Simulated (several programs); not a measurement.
What each method gives for SrAl2Te4 (I422)

SrAl2Te4 (I422) from a database structure, relaxed with r2SCAN in the unnamed code, was computed with several methods. It is tetragonal, I422 (No. 97); conventional cell a = 8.400 Å, c = 6.714 Å, 33.84 Å³ an atom. Sr has 8 Te at 3.54 Å; Al has 4 Te at 2.63 Å; Te has 2 Al at 2.63 Å and 2 Sr at 3.54 Å. (Simulation; spin polarisation is off.)

```xyz
7
Lattice="-4.2001 4.2001 3.3571 4.2001 -4.2001 3.3571 4.2001 4.2001 -3.3571" Properties=species:S:1:pos:R:3 pbc="T T T"
Sr    0.0000    0.0000    0.0000
Al    4.2001    0.0000    0.0000
Al    0.0000    4.2001    0.0000
Te    5.6347   -1.4347    1.6786
Te   -1.4347    2.7654    1.6786
Te    1.4347    5.6347    1.6786
Te    2.7654    1.4347    1.6786
```

Gaps and times are for a single point on this cell; volume and bulk modulus come from each method's own relaxation or energy curve at fixed shape, which is too stiff where a cell has free coordinates or axes. Times are rough, from shared hosts (Arm Neoverse V1; Arm Neoverse V2), and each method has its own mesh and cell size. A dagger marks a closed or tiny gap in a crystal that DFT finds insulating: a failure of the method or a wrong SCF state. A double dagger marks a value from a curve with shape and coordinates held. PM7 (MOPAC): levels, charges or heat of formation failed a check of plausibility, so no values are given. PM6 (MOPAC), PM7 (MOPAC), GFN1-xTB (tblite), GFN2-xTB (tblite) treat a cluster of cells at its zone centre, which samples few k points: where these miss a band edge, the gap comes out too large for that reason alone. Gaps from k meshes are read at a limited set of points (mesh, symmetry points, PBE's band edges), so each method's own least gap may be somewhat smaller. xTB and the PM methods were fitted mostly to molecules, and can miss a solid's gap by electronvolts. Minimal bases can be far off for gaps. Times of the plane-wave rungs are withheld (a dash), since they come from other jobs, hosts and meshes; the meshes of hybrids and Hartree-Fock don't converge their gaps to the digits shown. GLLB-SC's gap includes the derivative discontinuity. d marks a direct gap, i an indirect one (no mark: not told apart), a dash a value that wasn't computed or didn't pass its checks.

```tsv
method	kind	gap (eV)	own volume (Å³/atom)	bulk modulus (GPa)	atoms computed	processor time
PM6 (MOPAC)	semi-empirical	4.85	–	–	cluster	–
PM7 (MOPAC)	semi-empirical	–	–	–	cluster	–
GFN1-xTB (tblite)	tight binding	0.98	–	–	cluster	–
GFN2-xTB (tblite)	tight binding	0.07†	35.29‡	42‡	cluster	–
light PBE (260 eV, its own mesh)	light plane-wave	1.53 i	–	–	7	4.4 s
PBE/SZV (CP2K)	small basis	1.88 i	–	–	7	–
PBE/DZVP (CP2K)	small basis	1.53 i	34.61‡	40‡	7	–
PBE	semilocal	1.54 i	34.03	40‡	7	–
GLLB-SC (GPAW)	model potential	2.90	–	–	7	–
r2SCAN	semilocal	1.93 i	33.84	44‡	7	–
PBE+SOC	semilocal	1.33 i	–	–	7	–
PBE0	hybrid	2.86 i	–	–	7	–
HSE06	hybrid	2.21 i	–	–	7	–
```

Against HSE06 (2.21 eV) and with closed or daggered gaps left aside, the nearest gap at the points sampled is that of r2SCAN (-0.28 eV) and the farthest that of PM6 (MOPAC) (+2.65 eV). HSE06 is only a yardstick of convenience, and nearness to it can be luck.

Volumes against r2SCAN's: PBE +0.6 %.

Only the rows marked +SOC include spin-orbit coupling.
